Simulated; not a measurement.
A run of the program is set up as follows.

The input input.yaml:

```yaml
crystal:
  lattice:
    - [2.724911084, 0.0, 0.0]
    - [-1.362455542, 2.3598422218, 0.0]
    - [0.0, 0.0, 4.3306976446]
  atoms:
    - { symbol: Ir, position: [0.0, 0.0, 0.5] }
    - { symbol: Ru, position: [0.6666666667, 0.3333333333, 0.0] }
hamiltonian:
  xc: r2scan
  pseudopotentials: { kind: paw }
kpoints:
  mp_grid: { grid: [11, 11, 6] }
scf:
  occupations: { method: fermi_dirac, width: 0.05 }
output:
  forces: true
  stress: true
  eigenvalues: true
  write_density: true
  write_potential: true
  elf: true
  volumetric_format: npy
relax:
  f_tol: 0.01
  max_steps: 40
  cell: { stress_tol: 0.05, p_target: 10.0 }
```

Potentials or basis: built-in PAW.

Run with:

```console
$ dft run input.yaml --threads 2 --pin off --max-ram 5632MiB --backend cpu --events-out ev --progress --plain --runs-dir out
```

(1) What does it give for the space group after relaxing (to 0.05 Å)?

(2) Estimate the relaxed cell.

Results:

(1) P-6m2 (No. 187).

(2) a = 2.698 Å, b = 2.698 Å, c = 4.280 Å, α = 90.00°, β = 90.00°, γ = 120.00°.

Run time: the r2SCAN cell relaxation behind this (2 atoms in its input) took 27 s on 2 threads of Arm Neoverse V1, with a peak memory of 0.41 GiB. The host was shared, so the time is rough. The program was a development build.
